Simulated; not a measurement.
Runs of the program on TePb2Se. It takes space group R-3m (No. 166, trigonal). The conventional cell has a = 4.494 Å, b = 4.494 Å, c = 22.005 Å, α = 90.00°, β = 90.00°, γ = 120.00°. Pb (site symmetry 3m) is surrounded by 3 Se at 3.11 Å and 3 Te at 3.25 Å. Te (site symmetry -3m) has 6 Pb at 3.25 Å as nearest neighbours. Se (site symmetry -3m) has 6 Pb at 3.11 Å as nearest neighbours. The cell comes from a database or a generator and needn't be the stable form of this composition.

```tsv
task	level	cell	k mesh	points for each segment of the path	gap on the mesh (eV)	pressure (GPa)	relaxed volume (Å³/atom)	largest force (eV/Å)
band structure	PBE0	as given	6 × 6 × 6	4	1.54	-0.2	-	0.01
relaxation of cell and atoms	HSE06	relaxed	4 × 4 × 4	-	0.98	0.0	(b)	-
relaxation of cell and atoms	PBE0	relaxed	4 × 4 × 4	-	1.55	0.0	(a)	0.01
band structure	HSE06	as given	6 × 6 × 6	4	1.00	-0.3	-	-
```

Alike in all rows: potentials or basis built-in PAW; no spin polarisation; cutoff (eV) 420; smearing fermi-dirac 0.05 eV.

**Question.** Fill in the values left out.

**Answer.** (a) 31.91; (b) 31.90.

Caveats: spin-orbit coupling is left out, which as a rule narrows the gap of such compounds by several tenths of an eV; the PAW data sets come from PBE, with cores solved anew for the run's functional, which leaves a small shift of forces and pressure; the thresholds are loose for stress (some runs); the plane-wave basis is chosen anew once the cell has moved, so the energies of steps on either side of that aren't comparable (some runs).

A k mesh can miss the band edges, and the runs leave out spin-orbit coupling on Pb, Se, Te.

Wall-clock times with 4 atoms in the input: HSE06 cell relaxation, 2.7 min; PBE0 cell relaxation, 3.5 min; PBE0 band structure, 5.1 min; HSE06 band structure, 6.5 min. They ran on one NVIDIA H100 GPU, with 2 threads of AMD EPYC 7R13 (Zen 3). The times give a sense of scale, and aren't a controlled comparison. The hosts were shared, and the program was a development build.
